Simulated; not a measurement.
# CH₆AlNO: a spread of methods and bases

Aim: run CH₆AlNO under a spread of inputs, and see what each costs and gives.

The runs use an electronic-structure code, Gaussian basis; the settings change from run to run.

### 1 The molecule

An earlier PBE0-D4 in a triple-zeta def2 set relaxation fixed the geometry.

SMILES `C[NH][AlH][OH]`, 10 atoms, charge 0, spin multiplicity 1.

Atoms are counted from 1 here; the program's logs count them from 0.

Bond lengths: C1–N2 1.446 Å, C1–H5 1.097 Å, C1–H6 1.093 Å, C1–H7 1.097 Å, N2–Al3 1.768 Å, N2–H8 1.009 Å, Al3–O4 1.696 Å, Al3–H9 1.573 Å, O4–H10 0.954 Å. Angles: N2–C1–H5 112.5°, N2–C1–H6 110.1°, N2–C1–H7 112.6°, H5–C1–H6 106.9°, H5–C1–H7 107.6°, H6–C1–H7 106.9°, C1–N2–Al3 129.8°, C1–N2–H8 111.9°, Al3–N2–H8 118.3°, N2–Al3–O4 121.8°, N2–Al3–H9 119.8°, O4–Al3–H9 118.3°, Al3–O4–H10 125.8°.

As a file:

```mol
CH6AlNO
  3D, bonds by distance, orders not assigned

 10  9  0  0  0  0  0  0  0  0999 V2000
   -1.0695    0.3064   -0.8766 C   0  0
   -0.4853   -0.6555    0.0310 N   0  0
    1.0130   -0.5651    0.9654 Al  0  0
    2.0314    0.7892    0.8946 O   0  0
   -2.0614    0.6427   -0.5510 H   0  0
   -0.4376    1.1963   -0.9386 H   0  0
   -1.1697   -0.0845   -1.8965 H   0  0
   -1.0506   -1.4878    0.1124 H   0  0
    1.4290   -1.7639    1.8950 H   0  0
    1.8840    1.5709    0.3674 H   0  0
  1  2  8  0
  2  3  8  0
  3  4  8  0
  1  5  8  0
  1  6  8  0
  1  7  8  0
  2  8  8  0
  3  9  8  0
  4 10  8  0
M  END
```

### 2 SPW92/def2-TZVP

This run has atoms shaken by 0.15 Å, the search for lower states set to light.

Input file in.yaml:

```yaml
crystal:
  periodic: [false, false, false]
  atoms:
    - {symbol: C, position_ang: [-1.196478, 0.196268, -0.902424]}
    - {symbol: N, position_ang: [-0.886881, -0.472432, -0.105438]}
    - {symbol: Al, position_ang: [1.116248, -0.436783, 0.783141]}
    - {symbol: O, position_ang: [1.843865, 0.937430, 1.000916]}
    - {symbol: H, position_ang: [-2.111468, 0.856730, -0.547494]}
    - {symbol: H, position_ang: [-0.366642, 1.233623, -0.959309]}
    - {symbol: H, position_ang: [-1.086234, 0.062796, -1.986775]}
    - {symbol: H, position_ang: [-1.330667, -1.405454, 0.116818]}
    - {symbol: H, position_ang: [1.177297, -1.619741, 1.958333]}
    - {symbol: H, position_ang: [1.780431, 1.470750, 0.033516]}
basis:
  gaussian: {orbitals: def2-TZVP}
hamiltonian: {xc: {name: SPW92}}
scf: {lower_state_search: light}
```

Run with:

```console
$ dft run in.yaml --threads 2 --pin off --events-out ev --progress --plain --max-ram 4352MiB
```

The program printed:

```text
Functional definition: SPW92
  name "SPW92"
  cite "Dirac, Proc. Camb. Phil. Soc. 26, 376 (1930) doi:10.1017/S0305004100016108"
  cite "Slater, Phys. Rev. 81, 385 (1951) doi:10.1103/PhysRev.81.385"
  cite "Perdew & Wang, Phys. Rev. B 45, 13244 (1992) doi:10.1103/PhysRevB.45.13244"
  exchange = slater_x
  correlation = pw_c
1009 factors; their error is unknown
mean field evaluation 1: about -11170.6420 eV, gradient 1.2e2 eV
mean field evaluation 2: about -10997.5452 eV, gradient 2.6e2 eV
mean field evaluation 4: about -11173.1485 eV, gradient 8.9e1 eV
mean field evaluation 8: about -11200.1134 eV, gradient 7.1e-1 eV
mean field evaluation 16: about -11200.0999 eV, gradient 1.3e-3 eV
mean field -11200.09986897 eV, -411.5960784842 hartree, gradient 6.6e-5 eV, S^2 0.000000; 0 other end points of the search recorded, 0 dependent functions left out
reference -11200.09991015 eV, -411.5960799974 hartree; 20, 20 occupied and 146, 146 virtual orbitals, 1009 factors
Total energy: -11200.09991015 eV, -411.5960799974 hartree
```

Wall time 1.1 s (2 threads of Arm Neoverse V2, shared host).

### 3 r2SCAN50/6-31++G**

Set apart from the defaults: atoms shaken by 0.03 Å, a grid of angular degree 47, D4 dispersion, high accuracy, the search for lower states set to off.

Input file in.yaml:

```yaml
crystal:
  periodic: [false, false, false]
  atoms:
    - {symbol: C, position_ang: [-1.051402, 0.304264, -0.886302]}
    - {symbol: N, position_ang: [-0.432767, -0.606614, 0.056061]}
    - {symbol: Al, position_ang: [1.009472, -0.562110, 0.979199]}
    - {symbol: O, position_ang: [1.982367, 0.747942, 0.948131]}
    - {symbol: H, position_ang: [-2.065024, 0.651085, -0.591399]}
    - {symbol: H, position_ang: [-0.424550, 1.186060, -0.924201]}
    - {symbol: H, position_ang: [-1.197673, -0.061160, -1.844856]}
    - {symbol: H, position_ang: [-1.026326, -1.523851, 0.074097]}
    - {symbol: H, position_ang: [1.409004, -1.767908, 1.886114]}
    - {symbol: H, position_ang: [1.861174, 1.575716, 0.403551]}
basis:
  gaussian: {orbitals: "6-31++G**", final_grid: {core_spheres: 20, valence_spheres: 16, degree: 47}}
hamiltonian: {xc: {name: r2SCAN50}, dispersion: d4}
accuracy: high
scf: {lower_state_search: off}
output: {forces: true}
```

Same command.

The program printed, shortened:

```text
Functional definition: r2SCAN50
  name "r2SCAN50"
  cite "Bursch, Neugebauer, Ehlert & Grimme, J. Chem. Phys. 156, 134105 (2022) doi:10.1063/5.0086040"
  cite "Furness, Kaplan, Ning, Perdew & Sun, J. Phys. Chem. Lett. 11, 8208 (2020) doi:10.1021/acs.jpclett.0c02405"
  cite "Furness, Kaplan, Ning, Perdew & Sun, J. Phys. Chem. Lett. 11, 9248 (2020) doi:10.1021/acs.jpclett.0c03077"
  parent r2scan
[...]
2491 factors; integrals over basis functions are off by at most 3.7e-9 eV
[...]
mean field -11265.69949344 eV, -414.0068202187 hartree, gradient 5.5e-8 eV, S^2 0.000000; 0 other end points of the search recorded, 0 dependent functions left out
[...]
reference -11265.69949488 eV, -414.0068202716 hartree; 20, 20 occupied and 96, 96 virtual orbitals, 2491 factors
Total energy: -11265.75059054 eV, -414.0086980022 hartree
[...]
Atom 1 at    -0.432767    -0.606614     0.056061 Å, force    -3.838182    -2.968105    -1.474280 eV/Å
Atom 2 at     1.009472    -0.562110     0.979199 Å, force     0.020973    -1.632057     0.909543 eV/Å
Atom 3 at     1.982367     0.747942     0.948131 Å, force     0.955670     4.055694    -1.585671 eV/Å
Atom 4 at    -2.065024     0.651085    -0.591399 Å, force     0.673986    -0.216365     0.264105 eV/Å
Atom 5 at    -0.424550     1.186060    -0.924201 Å, force    -0.071377     0.210500    -0.311847 eV/Å
Atom 6 at    -1.197673    -0.061160    -1.844856 Å, force     0.242871    -0.997746    -1.910386 eV/Å
Atom 7 at    -1.026326    -1.523851     0.074097 Å, force     1.896827     2.575074     0.191483 eV/Å
Atom 8 at     1.409004    -1.767908     1.886114 Å, force    -0.017597    -0.083875     0.023222 eV/Å
Atom 9 at     1.861174     1.575716     0.403551 Å, force     0.399846    -2.196875     1.511571 eV/Å
Dipole moment:    -0.367957     0.121136    -0.366899 e Å
Checks for a lower state left out: stability, starts, cluster_reference, orbital_swaps, neighbouring_geometries, increment
```

Run time: 7 s. Hardware: 2 threads of Arm Neoverse V2, shared host; peak memory 0.4 GiB.

Largest force 5.071 eV/Å, dipole 2.56 D.

### 4 RPBE/aug-cc-pVTZ

Input file in.yaml:

```yaml
crystal:
  periodic: [false, false, false]
  atoms:
    - {symbol: C, position_ang: [-1.069544, 0.306429, -0.876636]}
    - {symbol: N, position_ang: [-0.485336, -0.655460, 0.031040]}
    - {symbol: Al, position_ang: [1.013013, -0.565073, 0.965424]}
    - {symbol: O, position_ang: [2.031376, 0.789202, 0.894588]}
    - {symbol: H, position_ang: [-2.061381, 0.642721, -0.551020]}
    - {symbol: H, position_ang: [-0.437649, 1.196253, -0.938616]}
    - {symbol: H, position_ang: [-1.169716, -0.084539, -1.896480]}
    - {symbol: H, position_ang: [-1.050646, -1.487780, 0.112381]}
    - {symbol: H, position_ang: [1.428987, -1.763858, 1.895021]}
    - {symbol: H, position_ang: [1.883995, 1.570905, 0.367397]}
basis:
  gaussian: {orbitals: aug-cc-pVTZ}
hamiltonian: {xc: {name: RPBE}}
```

The command is unchanged.

The program printed:

```text
Functional definition: RPBE
  name "RPBE"
  cite "Hammer, Hansen & Nørskov, Phys. Rev. B 59, 7413 (1999) doi:10.1103/PhysRevB.59.7413"
  cite "Perdew, Burke & Ernzerhof, Phys. Rev. Lett. 77, 3865 (1996) doi:10.1103/PhysRevLett.77.3865"
  parameter kappa = 0.804
  parameter beta = 0.06672455060314922
  exchange = rpbe_x(kappa = kappa, mu = beta*pi^2/3)
  correlation = pbe_c(beta = beta)
1357 factors; their error is unknown
mean field evaluation 1: about -11251.8375 eV, gradient 1.0e2 eV
mean field evaluation 2: about -11124.0815 eV, gradient 2.2e2 eV
mean field evaluation 4: about -11271.0945 eV, gradient 2.4e1 eV
mean field evaluation 8: about -11272.3294 eV, gradient 1.2e-1 eV
mean field evaluation 16: about -11272.2956 eV, gradient 4.2e-4 eV
mean field -11272.29559672 eV, -414.2492225430 hartree, gradient 8.0e-5 eV, S^2 0.000000; 0 other end points of the search recorded, 0 dependent functions left out
reference -11272.29566064 eV, -414.2492248922 hartree; 20, 20 occupied and 306, 306 virtual orbitals, 1357 factors
Total energy: -11272.29566064 eV, -414.2492248922 hartree
```

It took 6 s on 2 threads of Arm Neoverse V2, shared host; peak memory 0.46 GiB.

### 5 SVWN5/pcseg-2

This run has charge +1, multiplicity 2, atoms shaken by 0.03 Å, density fitting with cc-pVTZ-jkfit.

Input file in.yaml:

```yaml
crystal:
  periodic: [false, false, false]
  atoms:
    - {symbol: C, position_ang: [-1.095482, 0.299450, -0.922539]}
    - {symbol: N, position_ang: [-0.457583, -0.637932, 0.056066]}
    - {symbol: Al, position_ang: [1.038968, -0.563390, 0.978664]}
    - {symbol: O, position_ang: [2.027378, 0.823836, 0.858991]}
    - {symbol: H, position_ang: [-2.115762, 0.659668, -0.497520]}
    - {symbol: H, position_ang: [-0.459457, 1.171908, -0.905616]}
    - {symbol: H, position_ang: [-1.157329, -0.090504, -1.885631]}
    - {symbol: H, position_ang: [-1.043539, -1.470057, 0.166004]}
    - {symbol: H, position_ang: [1.438907, -1.747317, 1.892048]}
    - {symbol: H, position_ang: [1.854493, 1.622778, 0.371256]}
basis:
  gaussian: {orbitals: pcseg-2, fitting: {mean_field: cc-pVTZ-jkfit}}
total_charge: 1
magnetization: {spin_polarized: true, initial_magnetization: 1}
hamiltonian: {xc: {name: SVWN5}}
```

The command is unchanged.

The program printed:

```text
Functional definition: SVWN5
  name "SVWN5"
  cite "Dirac, Proc. Camb. Phil. Soc. 26, 376 (1930) doi:10.1017/S0305004100016108"
  cite "Slater, Phys. Rev. 81, 385 (1951) doi:10.1103/PhysRev.81.385"
  cite "Vosko, Wilk & Nusair, Can. J. Phys. 58, 1200 (1980) doi:10.1139/p80-159"
  exchange = slater_x
  correlation = vwn5_c
538 factors; integrals over basis functions are off by at most 8.1e-1 eV
mean field evaluation 1: about -11157.3704 eV, gradient 9.9e1 eV
mean field evaluation 2: about -10858.5340 eV, gradient 2.1e2 eV
mean field evaluation 4: about -11188.8936 eV, gradient 4.3e1 eV
mean field evaluation 8: about -11197.8380 eV, gradient 2.8e0 eV
mean field evaluation 16: about -11197.8907 eV, gradient 2.8e-3 eV
mean field evaluation 32: about -11196.3971 eV, gradient 1.1e1 eV
mean field -11197.89073719 eV, -411.5148943888 hartree, gradient 3.6e-5 eV, S^2 0.752699; 5 other end points of the search recorded, 0 dependent functions left out
reference -11197.89078228 eV, -411.5148960457 hartree; 20, 19 occupied and 188, 189 virtual orbitals, 538 factors
Total energy: -11197.89078228 eV, -411.5148960457 hartree
```

Wall time 4 s (2 threads of Arm Neoverse V2, shared host); peak memory 0.32 GiB.

⟨S²⟩ 0.753.

### 6 r2SCANh/def2-TZVPP

Options: multiplicity 3, finite nuclei, a point charge of 0.50 e beside it, D3(BJ) with three-body dispersion, high accuracy.

Input file in.yaml:

```yaml
crystal:
  periodic: [false, false, false]
  atoms:
    - {symbol: C, position_ang: [-1.069544, 0.306429, -0.876636]}
    - {symbol: N, position_ang: [-0.485336, -0.655460, 0.031040]}
    - {symbol: Al, position_ang: [1.013013, -0.565073, 0.965424]}
    - {symbol: O, position_ang: [2.031376, 0.789202, 0.894588]}
    - {symbol: H, position_ang: [-2.061381, 0.642721, -0.551020]}
    - {symbol: H, position_ang: [-0.437649, 1.196253, -0.938616]}
    - {symbol: H, position_ang: [-1.169716, -0.084539, -1.896480]}
    - {symbol: H, position_ang: [-1.050646, -1.487780, 0.112381]}
    - {symbol: H, position_ang: [1.428987, -1.763858, 1.895021]}
    - {symbol: H, position_ang: [1.883995, 1.570905, 0.367397]}
basis:
  gaussian: {orbitals: def2-TZVPP, nuclear_model: gaussian, point_charges: [{charge: 0.50, position_ang: [6.381, 0.750, 0.111]}]}
magnetization: {spin_polarized: true, initial_magnetization: 2}
hamiltonian: {xc: {name: r2SCANh}, dispersion: d3bjatm}
accuracy: high
```

The command is unchanged.

The program printed, shortened:

```text
Functional definition: r2SCANh
  name "r2SCANh"
  cite "Bursch, Neugebauer, Ehlert & Grimme, J. Chem. Phys. 156, 134105 (2022) doi:10.1063/5.0086040"
  cite "Furness, Kaplan, Ning, Perdew & Sun, J. Phys. Chem. Lett. 11, 8208 (2020) doi:10.1021/acs.jpclett.0c02405"
  cite "Furness, Kaplan, Ning, Perdew & Sun, J. Phys. Chem. Lett. 11, 9248 (2020) doi:10.1021/acs.jpclett.0c03077"
  parent r2scan
[...]
3872 factors; integrals over basis functions are off by at most 2.9e-8 eV
[...]
mean field -11264.69342583 eV, -413.9698479160 hartree, gradient 8.8e-8 eV, S^2 2.017397; 6 other end points of the search recorded, 0 dependent functions left out
reference -11264.69342993 eV, -413.9698480663 hartree; 21, 19 occupied and 198, 200 virtual orbitals, 3872 factors
Total energy: -11264.74030571 eV, -413.9715707198 hartree
```

Run time: 1.8 min. Hardware: 2 threads of Arm Neoverse V2, shared host; peak memory 1.7 GiB.

⟨S²⟩ 2.017.

[end of part 1 of 2]
